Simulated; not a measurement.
# Ta3C: the cost of one run

Computed with an electronic-structure code (DFT PBE, scalar-relativistic, plane waves, PAW, unless a step's input says otherwise).

2 further runs of the same task are left out: 2 set aside as unsound or not needed.

**1. The structure to begin with**

The structure is trigonal, space group P3m1 (No. 156). The conventional cell has a = 2.986 Å, b = 2.986 Å, c = 20.308 Å, α = 90.00°, β = 90.00°, γ = 120.00°. Ta (site symmetry 3m) is surrounded by 9 Ta at 2.96 to 2.99 Å. Ta (site symmetry 3m) has 12 Ta at 2.96 to 2.99 Å as nearest neighbours. Ta (site symmetry 3m) is surrounded by 3 C at 2.01 Å. C (site symmetry 3m) has 3 Ta at 2.01 Å as nearest neighbours.

As a file:

```xyz
4
Lattice="2.9862 0.0000 0.0000 -1.4931 2.5861 0.0000 0.0000 0.0000 20.3076" Properties=species:S:1:pos:R:3 pbc="T T T"
Ta    1.4931    0.8620    4.0000
Ta    0.0000    1.7241    6.4035
Ta    0.0000    0.0000    8.8076
C     1.4931    0.8620    9.8396
```


**3. Setting up the map**

Atoms count from 1 in the order of the input.

C is moved over the surface cell; relaxed at each place: the height of the adsorbate's atoms; substrate rigid; the origin of the map has the adsorbate above Ta3.

- position of C4 along the first surface vector, from above Ta3: 6 values from 0.000 to 0.833, periodic
- position of C4 along the second surface vector, from above Ta3: 6 values from 0.000 to 0.833, periodic

Relaxed at each point: the height of the adsorbate's atoms; substrate rigid. Points are written as (first, second).

The two vectors of the plane (Å): (2.986, 0.000, 0.000); (-1.493, 2.586, 0.000).

(The set-up runs are not shown.)

**4. The run at (0/6, 0/6) of the map's two axes**

Input file input.yaml:

```yaml
crystal:
  lattice:
    - [2.9861803522, 0.0, 0.0]
    - [-1.4930901761, 2.5861080453, 0.0]
    - [0.0, 0.0, 20.3075821221]
  atoms:
    - { symbol: Ta, position: [0.6666666667, 0.3333333333, 0.1969707657] }
    - { symbol: Ta, position: [0.3333333333, 0.6666666667, 0.3153261448] }
    - { symbol: Ta, position: [0.0, 0.0, 0.4337090486] }
    - { symbol: C, position: [0.0, 0.0, 0.5548460695] }
basis:
  ecutwfc: 420
kpoints:
  mp_grid: { grid: [9, 9, 1] }
hamiltonian:
  xc: pbe
  pseudopotentials: { kind: paw, paw: { folder: soft_1 } }
scf:
  occupations: { method: gaussian, width: 0.1 }
output:
  forces: true
  eigenvalues: true
relax:
  adjacent_minimum: "off"
  f_tol: 0.025
  max_steps: 16
  constraints: [{ sites: [0, 1, 2] }, { sites: [3], fix: xy }]
efield:
  axis: 3
  dipole_correction: true
  ramp_width: 0.04
```

Run with:

```bash
$ dft run input.yaml --threads 1 --pin off --max-ram 3072MiB --backend cpu --events-out ev --progress --plain --runs-dir out
```

**Question.** How long does this run take on 1 thread of Arm Neoverse N1, shared host, and how much memory does it need?

About 58 s, with a peak of 0.35 GiB.
